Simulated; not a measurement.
# VBiO4: a trial structure relaxed, part 4 of 4

Where does VBiO4 go from the start given, structure reported for this formula (I4_1/amd, No. 141)?

DFT PBE, scalar-relativistic, plane waves, PAW.

### Step 5. Changed: mp_grid.shift [0.5, 0.5, 0.5], lower_state_search off

Input file input.yaml:

```yaml
crystal:
  lattice:
    - [-3.6968253735, 3.6968253735, 3.2382645274]
    - [3.6968253735, -3.6968253735, 3.2382645274]
    - [3.6968253735, 3.6968253735, -3.2382645274]
  atoms:
    - { symbol: V, position: [0.5, 0.5, 0.0] }
    - { symbol: V, position: [0.25, 0.75, 0.5] }
    - { symbol: Bi, position: [0.75, 0.25, 0.5] }
    - { symbol: Bi, position: [0.0, 0.0, 0.0] }
    - { symbol: O, position: [0.1505425582, 0.3307967399, 0.8197458183] }
    - { symbol: O, position: [0.0807967399, 0.7610509216, 0.6802541817] }
    - { symbol: O, position: [0.5110509216, 0.3307967399, 0.1802541817] }
    - { symbol: O, position: [0.0807967399, 0.4005425582, 0.3197458183] }
    - { symbol: O, position: [0.5994574418, 0.9192032601, 0.6802541817] }
    - { symbol: O, position: [0.6692032601, 0.8494574418, 0.1802541817] }
    - { symbol: O, position: [0.2389490784, 0.9192032601, 0.3197458183] }
    - { symbol: O, position: [0.6692032601, 0.4889490784, 0.8197458183] }
basis:
  ecutwfc: 420
kpoints:
  mp_grid: { grid: [6, 6, 6], shift: [0.5, 0.5, 0.5] }
hamiltonian:
  xc: pbe
scf:
  occupations: { method: gaussian, width: 0.02 }
  lower_state_search: "off"
output:
  forces: true
  eigenvalues: true
  stress: true
relax:
  adjacent_minimum: "off"
  f_tol: 0.01
  max_steps: 80
  cell: { stress_tol: 0.05 }
```

Started as:

```bash
dft run input.yaml --threads 1 --pin off --max-ram 2560MiB --backend cpu --events-out ev --progress --plain --runs-dir out
```

The program printed:

```text
Warning: RAYON_NUM_THREADS=1 ignored (pool sized by the plan → 1); use --threads N
Engine: dft, aarch64-unknown-linux-gnu
Pseudopotentials: kind: paw
Pseudopotential: V, paw, valence charge 13, recommended cutoff 420 eV (normal), V.paw
Pseudopotential: Bi, paw, valence charge 15, recommended cutoff 420 eV (normal), Bi.paw
Pseudopotential: O, paw, valence charge 6, recommended cutoff 420 eV (normal), O.paw
Functional definition: PBE
  parameter kappa = 0.804
  parameter beta = 0.06672455060314922
  exchange = pbe_x(kappa = kappa, mu = beta*pi^2/3)
  correlation = pbe_c(beta = beta)
Crystal: 12 atoms, lattice volume = 177.023 Å³
Basis set: ecut = 420 eV, 3483 PW (Γ), exchange–correlation on 90×90×90 points (8 copies of the dense FFT grid, shifted against one another)
Bands: 64, of which v1, the nominal top of the filled ones, is band 52 counted from 1 (51 counted from 0)
Symmetry: 16 space group operations
Space group: I41/amd (ITA 141), of the structure as read, at distance tolerance 5.6e-5 Å
k-points: 28 of 216
Non-local potential: V, projectors of the file, l = 0: 3, l = 1: 2, l = 2: 3, l = 3: 1
Non-local potential: Bi, projectors of the file, l = 0: 2, l = 1: 2, l = 2: 2, l = 3: 2
Non-local potential: O, projectors of the file, l = 0: 2, l = 1: 2, l = 2: 1
PAW form: soft (Blöchl's): semilocal exchange-correlation on the pseudo side does not see the compensation charge
PAW one-centre angular grid: V, 590 points (default); XC on 64 Gauss nodes
PAW one-centre angular grid: Bi, 590 points (default); XC on 64 Gauss nodes
PAW one-centre angular grid: O, 110 points (default); XC on 64 Gauss nodes
Initial density: superposition of atomic densities (neutral atoms: chi_scale 0, normalization atom), corrected by the library's trained network
Initial wavefunctions: pseudopotential atomic-orbital guess
Functional: x = pbe(κ = 0.804, μ = 0.2195149727645171), c = pbe(β = 0.06672455060314922)
SCF iter   1: F=—  HF=-35161.419729 eV  |F-HF|=—  |Δ(HF+E_count)|=         —  Δρ=2.50e-3  dr2=8.14e-3  ethr=1.77e-3  ⟨swp⟩=6.0  Hψ=6147  notcnv=0
preconditioner: auto → Resta (q_TF=auto, 2.497 Å⁻¹)  ε∞=4.5  [insulator: Δε(μ)=2.755 eV  Ē_g=13.898 eV  σ=0.020 eV  W_gap=1.00  n_scr=46 (ndim 8)  ℏωp=26.2 eV  f_vac=0.111  D(μ)=0.00/eV (n_scr^D=0)  ε∞_Penn≈4.5]
SCF iter   2: F=—  HF=-35161.424477 eV  |F-HF|=—  |Δ(HF+E_count)|=   4.75e-3  Δρ=2.11e-3  dr2=8.16e-3  ethr=7.83e-6  ⟨swp⟩=2.3  Hψ=3617  notcnv=0  defer=203
SCF iter   3: F=—  HF=-35161.424193 eV  |F-HF|=—  |Δ(HF+E_count)|=   2.84e-4  Δρ=9.28e-4  dr2=1.21e-3  ethr=7.83e-6  ⟨swp⟩=2.0  Hψ=2381  notcnv=0  defer=203
SCF iter   4: F=—  HF=-35161.424525 eV  |F-HF|=—  |Δ(HF+E_count)|=   3.32e-4  Δρ=3.22e-4  dr2=1.24e-4  ethr=1.16e-6  ⟨swp⟩=2.0  Hψ=2050  notcnv=0  defer=203
SCF iter   5: F=—  HF=-35161.424644 eV  |F-HF|=—  |Δ(HF+E_count)|=   1.19e-4  Δρ=6.89e-5  dr2=1.02e-5  ethr=1.20e-7  ⟨swp⟩=2.0  Hψ=2300  notcnv=0  defer=203
SCF iter   6: F=—  HF=-35161.424814 eV  |F-HF|=—  |Δ(HF+E_count)|=   1.70e-4  Δρ=2.34e-5  dr2=1.32e-6  ethr=9.82e-9  ⟨swp⟩=2.0  Hψ=2375  notcnv=0  defer=203
SCF iter   7: F=-35161.424815 eV  HF=-35161.424815 eV  |F-HF|=2.99e-8  |Δ(HF+E_count)|=   8.05e-7  Δρ=5.34e-6  dr2=6.93e-8  ethr=9.62e-11  ⟨swp⟩=8.5  Hψ=9020  notcnv=0
SCF 1 converged in 7 iterations: F = -35161.424815 eV  dr2 = 6.93e-8
relax step   1: F+E_penalty+E_count = -35161.42481478 eV  Δ(F+E_penalty+E_count) = +0.000e0 eV  max|allowed force component| = 2.177e-2 eV/Å  Δτ_max = 0.0000 Å  P = +0.123 GPa  Ω = 177.023 Å³  (7 SCF iters, dr2 threshold 1.00e-7 eV, accepted)
Crystal: 12 atoms, lattice volume = 177.177 Å³
Initial density: handed on by an earlier stage of this run
Initial wavefunctions: those handed on with the density
iter 1 solved again at ethr=3.21e-8 eV; its pass at ethr=3.10e-3 eV (dr2=3.34e-5 eV) is discarded
SCF iter   1: F=—  HF=-35161.424479 eV  |F-HF|=—  |Δ(HF+E_count)|=         —  Δρ=1.65e-4  dr2=3.48e-5  ethr=3.21e-8  ⟨swp⟩=3.5  Hψ=8381  notcnv=0
preconditioner: auto → Resta (q_TF=auto, 2.496 Å⁻¹)  ε∞=4.5  [insulator: Δε(μ)=2.741 eV  Ē_g=13.894 eV  σ=0.020 eV  W_gap=1.00  n_scr=46 (ndim 8)  ℏωp=26.2 eV  f_vac=0.114  D(μ)=0.00/eV (n_scr^D=0)  ε∞_Penn≈4.5]
SCF iter   2: F=—  HF=-35161.424468 eV  |F-HF|=—  |Δ(HF+E_count)|=   1.02e-5  Δρ=1.21e-4  dr2=2.78e-5  ethr=3.21e-8  ⟨swp⟩=2.0  Hψ=2730  notcnv=0
SCF iter   3: F=—  HF=-35161.424466 eV  |F-HF|=—  |Δ(HF+E_count)|=   2.01e-6  Δρ=6.58e-5  dr2=7.02e-6  ethr=2.67e-8  ⟨swp⟩=2.2  Hψ=2317  notcnv=0
SCF iter   4: F=—  HF=-35161.424466 eV  |F-HF|=—  |Δ(HF+E_count)|=   1.14e-7  Δρ=2.99e-5  dr2=1.47e-6  ethr=6.75e-9  ⟨swp⟩=1.0  Hψ=1792  notcnv=0
SCF iter   5: F=—  HF=-35161.424466 eV  |F-HF|=—  |Δ(HF+E_count)|=   1.53e-7  Δρ=6.87e-6  dr2=1.22e-7  ethr=1.42e-9  ⟨swp⟩=2.2  Hψ=2426  notcnv=0
SCF iter   6: F=-35161.424466 eV  HF=-35161.424466 eV  |F-HF|=4.58e-9  |Δ(HF+E_count)|=   4.80e-8  Δρ=1.15e-6  dr2=4.13e-9  ethr=7.91e-11  ⟨swp⟩=6.6  Hψ=7051  notcnv=0
SCF 2 converged in 6 iterations: F = -35161.424466 eV  dr2 = 4.13e-9
relax step   2: F+E_penalty+E_count = -35161.42446645 eV  Δ(F+E_penalty+E_count) = +3.483e-4 eV  max|allowed force component| = 5.508e-3 eV/Å  Δτ_max = 0.0006 Å  P = +0.015 GPa  Ω = 177.177 Å³  energy of the carried Pulay correction = -5.308e-4 eV  (6 SCF iters, dr2 threshold 8.22e-8 eV, accepted)
Initial wavefunctions: pseudopotential atomic-orbital guess (no wavefunctions were taken with the density)
iter 1 solved again at ethr=1.19e-7 eV; its pass at ethr=3.10e-3 eV (dr2=1.24e-4 eV) is discarded
SCF iter   1: F=—  HF=-35161.424794 eV  |F-HF|=—  |Δ(HF+E_count)|=         —  Δρ=9.56e-6  dr2=2.86e-8  ethr=1.19e-7  ⟨swp⟩=4.1  Hψ=11879  notcnv=0
eigensolver tolerance schedule: the retry pair's looser diagonalisation over-reported the residual by 4339.14 of it (diagonalisation noise at 0.20 of the residual, at the tolerance the schedule requests for it); recorded, not acted on — ethr = c·dr2/N_el stays at c = 1.0e-1
preconditioner: auto → Resta (q_TF=auto, 2.496 Å⁻¹)  ε∞=4.5  [insulator: Δε(μ)=2.742 eV  Ē_g=13.894 eV  σ=0.020 eV  W_gap=1.00  n_scr=46 (ndim 8)  ℏωp=26.2 eV  f_vac=0.114  D(μ)=0.00/eV (n_scr^D=0)  ε∞_Penn≈4.5]
SCF iter   2: F=—  HF=-35161.424938 eV  |F-HF|=—  |Δ(HF+E_count)|=   1.44e-4  Δρ=5.23e-6  dr2=1.98e-8  ethr=2.75e-11  ⟨swp⟩=3.4  Hψ=4585  notcnv=0
SCF iter   3: F=—  HF=-35161.424938 eV  |F-HF|=—  |Δ(HF+E_count)|=   1.62e-8  Δρ=3.81e-6  dr2=2.01e-8  ethr=1.91e-11  ⟨swp⟩=2.0  Hψ=2463  notcnv=0
SCF iter   4: F=—  HF=-35161.424938 eV  |F-HF|=—  |Δ(HF+E_count)|=   3.43e-9  Δρ=9.47e-7  dr2=9.60e-10  ethr=1.91e-11  ⟨swp⟩=2.4  Hψ=2760  notcnv=0
SCF iter   5: F=—  HF=-35161.424938 eV  |F-HF|=—  |Δ(HF+E_count)|=   1.22e-9  Δρ=2.56e-7  dr2=1.83e-10  ethr=1.00e-12  ⟨swp⟩=2.1  Hψ=2384  notcnv=0
SCF iter   6: F=-35161.424938 eV  HF=-35161.424938 eV  |F-HF|=7.28e-12  |Δ(HF+E_count)|=  2.18e-10  Δρ=1.18e-7  dr2=2.26e-11  ethr=1.00e-12  ⟨swp⟩=5.0  Hψ=5577  notcnv=0
SCF 3 converged in 6 iterations: F = -35161.424938 eV  dr2 = 2.26e-11
relax step   3: F+E_penalty+E_count = -35161.42493794 eV  Δ(F+E_penalty+E_count) = -4.715e-4 eV  max|allowed force component| = 5.515e-3 eV/Å  Δτ_max = 0.0000 Å  P = +0.020 GPa  Ω = 177.177 Å³  stress off target by 2.90e-2 GPa  SCF on the basis re-selected at this cell (its energy is not comparable with the rows above)  (6 SCF iters)
basis re-selected at this cell: Δ(F+E_penalty+E_count) = -4.715e-4 eV, ΔP = +0.005 GPa vs the last step (what re-selecting the basis moved, of the pressure what is left beyond the Pulay correction that the steps carried, after the strain that the cell walked since its last selection, with what the two solves' SCF thresholds leave and, on support functions, any second-order correction that the steps lacked; it is no measure of the basis error at this ecutwfc). This SCF's stress stands 2.90e-2 GPa from its target on what of the cell is left free (relax.cell.stress_tol is 5.00e-2 GPa) and its largest allowed force component is 5.51e-3 eV/Å (relax.f_tol is 1.00e-2 eV/Å): within both
SCF converged after 6 iterations
Free energy (F): -35161.424938 eV
Harris-Foulkes:  -35161.424938 eV  (|F-HF|=7.28e-12)
Internal energy: -35161.424938 eV  (E = F + TS)
E sigma→0 (E₀):  -35161.424938 eV
Fermi energy:    7.576930 eV
--- Per-component energies (eV) ---
  E_band       = -897.108378
  E_kinetic    = 2665.896008
  E_local      = -9292.828480  (includes V_loc(G=0)·N_el)
  E_nonlocal   = 1412.282012
  E_hartree    = 3465.666438
  E_xc         = -1153.795639
  E_vxc        = -1371.099283  (∫ρ·V_xc dr)
  E_paw        = -24808.032362  (= ΣΔE_a)
  E_vpaw       = -1242.710656  (= ΣTr[D̂ρ^β])
  E_aug_tail   = 0.019044  (compensation charges beyond the density's cutoff)
  E_ewald      = -7450.631959
  E_smearing   = -0.000000  (= −TS)
  E_closure    = 0.000000  (closes the sum)
  Σ components = -35161.424938   (vs F -35161.424938, Δ=0.00e0)
--- Forces (eV/Å), atoms counted from 1 ---
  atom   1  V      0.00000000    -0.00000000     0.00000000
  atom   2  V     -0.00000000    -0.00000000    -0.00000000
  atom   3  Bi    -0.00000000    -0.00000000    -0.00000000
  atom   4  Bi     0.00000000    -0.00000000     0.00000000
  atom   5  O      0.00000000    -0.00551457    -0.00133374
  atom   6  O      0.00551457     0.00000000    -0.00133374
  atom   7  O     -0.00000000     0.00551457    -0.00133374
  atom   8  O     -0.00551457     0.00000000    -0.00133374
  atom   9  O     -0.00000000     0.00551457     0.00133374
  atom  10  O      0.00551457     0.00000000     0.00133374
  atom  11  O      0.00000000    -0.00551457     0.00133374
  atom  12  O     -0.00551457     0.00000000     0.00133374
  max |Σ_I F_I| component: 1.56e-17 eV/Å
--- Stress (GPa, compression-positive) ---
        0.028976       0.000000       0.000000
        0.000000       0.028976      -0.000000
        0.000000      -0.000000       0.003148
  P = ⅓ Tr σ = 0.0204 GPa (0.204 kbar)
--- Band table (eV; the first three rows and the last of 28) ---
  k-point 0: bands = ["-57.5499", "-57.5496", "-31.5922", "-31.5921", "-31.4479", "-31.4479", "-31.4453", "-31.4453", "-15.5115", "-15.5046", "-15.4670", "-15.4568", "-15.4454", "-15.4400", "-15.4340", "-15.4222", "-15.4196", "-15.4074", "-11.0604", "-10.2135", "-10.1102", "-10.0447", "-9.9534", "-9.7943", "-9.7920", "-9.6975", "-3.2848", "-2.2201", "1.6935", "2.0537", "2.0843", "2.5419", "2.7014", "2.9324", "3.1358", "3.2786", "3.4004", "3.7439", "4.0009", "4.0434", "4.0621", "4.2153", "4.4165", "4.4168", "4.9681", "5.0493", "5.2868", "5.3380", "5.5282", "5.6207", "5.7391", "5.8871", "9.4109", "9.6691", "9.7043", "9.8766", "10.3995", "10.6082", "10.8311", "10.9330", "11.1376", "11.1560", "11.3214", "12.3854"]
  k-point 1: bands = ["-57.5498", "-57.5497", "-31.5922", "-31.5921", "-31.4474", "-31.4473", "-31.4458", "-31.4458", "-15.5067", "-15.5007", "-15.4812", "-15.4777", "-15.4335", "-15.4328", "-15.4315", "-15.4174", "-15.4167", "-15.4097", "-10.9056", "-10.4288", "-10.1207", "-10.0698", "-9.8774", "-9.7862", "-9.7818", "-9.7360", "-3.0219", "-2.4034", "1.7951", "2.1873", "2.1914", "2.2924", "2.7298", "2.7406", "3.0603", "3.2992", "3.4106", "3.6760", "3.7506", "4.0072", "4.2806", "4.3345", "4.4834", "4.5498", "4.9400", "4.9483", "5.1049", "5.3295", "5.5605", "5.6504", "5.7752", "5.8308", "9.4001", "9.5522", "9.6819", "9.8157", "10.3662", "10.5376", "11.1042", "11.3190", "11.3365", "11.4511", "11.6689", "12.1087"]
  k-point 2: bands = ["-57.5498", "-57.5498", "-31.5922", "-31.5922", "-31.4466", "-31.4466", "-31.4466", "-31.4466", "-15.4954", "-15.4954", "-15.4929", "-15.4929", "-15.4304", "-15.4304", "-15.4221", "-15.4221", "-15.4131", "-15.4131", "-10.6794", "-10.6794", "-10.1045", "-10.1045", "-9.7996", "-9.7996", "-9.7798", "-9.7798", "-2.6931", "-2.6931", "1.9558", "1.9558", "2.4586", "2.4586", "2.4983", "2.4983", "3.1983", "3.1983", "3.5922", "3.5922", "3.7448", "3.7448", "4.4209", "4.4209", "4.5400", "4.5400", "4.8904", "4.8904", "5.1917", "5.1917", "5.6281", "5.6281", "5.7923", "5.7923", "9.4440", "9.4440", "9.7400", "9.7400", "10.4317", "10.4317", "11.4054", "11.4054", "11.5436", "11.5436", "11.9632", "11.9632"]
  k-point 27: bands = ["-57.5498", "-57.5497", "-31.5921", "-31.5921", "-31.4485", "-31.4483", "-31.4449", "-31.4447", "-15.4982", "-15.4947", "-15.4731", "-15.4657", "-15.4503", "-15.4401", "-15.4355", "-15.4329", "-15.4139", "-15.4129", "-10.5833", "-10.4745", "-10.1239", "-10.0636", "-9.9986", "-9.9759", "-9.7754", "-9.7716", "-2.6925", "-2.6060", "1.7071", "1.7417", "2.3324", "2.4222", "2.7513", "2.8356", "3.0603", "3.1274", "3.7951", "3.8457", "3.8804", "3.9357", "4.1198", "4.2855", "4.6097", "4.7122", "5.1683", "5.1967", "5.2322", "5.3468", "5.3546", "5.4830", "5.4941", "5.6284", "9.5842", "9.6705", "9.7521", "9.8706", "10.0476", "10.1423", "10.3944", "10.5170", "10.6444", "10.8566", "12.5057", "12.6319"]
--- Relaxed structure (2 steps of the walk, 2 accepted, 1 SCFs on fresh bases) ---
  F+E_penalty+E_count = -35161.42493794 eV   max|allowed force component| = 5.515e-3 eV/Å   (the final SCF, on the basis selected at the relaxed cell)
  cell:  # Å, volume = 177.1774 Å³
    - [-3.6995585694281967, 3.6995585694281967, 3.2362989408809355]
    - [3.6995585694281967, -3.6995585694281967, 3.2362989408809355]
    - [3.6995585694281967, 3.6995585694281967, -3.2362989408809355]
  atoms:
    - { symbol: V, position: [0.5, 0.5, -2.1817175151261656e-35] }
    - { symbol: V, position: [0.24999999999999997, 0.75, 0.49999999999999994] }
    - { symbol: Bi, position: [0.75, 0.24999999999999997, 0.49999999999999994] }
    - { symbol: Bi, position: [-1.4815617970000121e-21, -2.70355867150916e-21, -3.629926555339224e-35] }
    - { symbol: O, position: [0.15055488521369265, 0.33086192893337374, 0.8196929562803188] }
    - { symbol: O, position: [0.08086192893337381, 0.761168972653055, 0.6803070437196811] }
    - { symbol: O, position: [0.5111689726530549, 0.3308619289333739, 0.1803070437196811] }
    - { symbol: O, position: [0.0808619289333738, 0.40055488521369265, 0.31969295628031885] }
    - { symbol: O, position: [0.5994451147863074, 0.9191380710666261, 0.680307043719681] }
    - { symbol: O, position: [0.6691380710666263, 0.8494451147863076, 0.1803070437196811] }
    - { symbol: O, position: [0.23883102734694509, 0.919138071066626, 0.3196929562803188] }
    - { symbol: O, position: [0.669138071066626, 0.48883102734694506, 0.8196929562803188] }
```

Wall time 60 s (1 thread of Arm Neoverse V2, shared host); peak memory 0.59 GiB.

| run | ending | energy change | pressure (GPa) | gap (eV) | force (eV/Å) | cycles | time |
| --- | --- | --- | --- | --- | --- | --- | --- |
| step 4 | converged | 0 | 0.0 | 2.70 | 0.01 | - | 64 s |
| variant | converged | 0.0 meV/atom | 0.0 | 2.74 | 0.01 | - | 60 s |

Changing the k-point mesh and search for lower states moves the energy by 0.0 meV/atom, and the gap on the mesh goes from 2.70 to 2.74 eV. A gap read on a mesh depends on which points the mesh holds, and a coarse mesh shifts the density too.

### Step 6. Results

This closing draws on all 4 parts. Changes of volume or cell count from the first structure of part 1.

Formation energies count from the elements, computed with the same settings in runs not shown here.

```
                          quantity                                                                      value
               cell (conventional)  a = 7.399 Å, b = 7.399 Å, c = 6.473 Å, α = 90.00°, β = 90.00°, γ = 90.00°
                       space group                                                         I4_1/amd (No. 141)
                            volume                                                              14.76 Å³/atom
                   gap on the mesh                                                                    2.70 eV
formation energy from the elements                                                             -1.980 eV/atom
```

In words: The space group stayed I4_1/amd, and from the first guess the volume went from 14.63 to 14.76 Å³/atom. With -1.98 eV/atom it lies under the elements, which doesn't yet make it stable against other compounds of them. These runs have no spin-orbit coupling; with Bi it would split and shift bands.
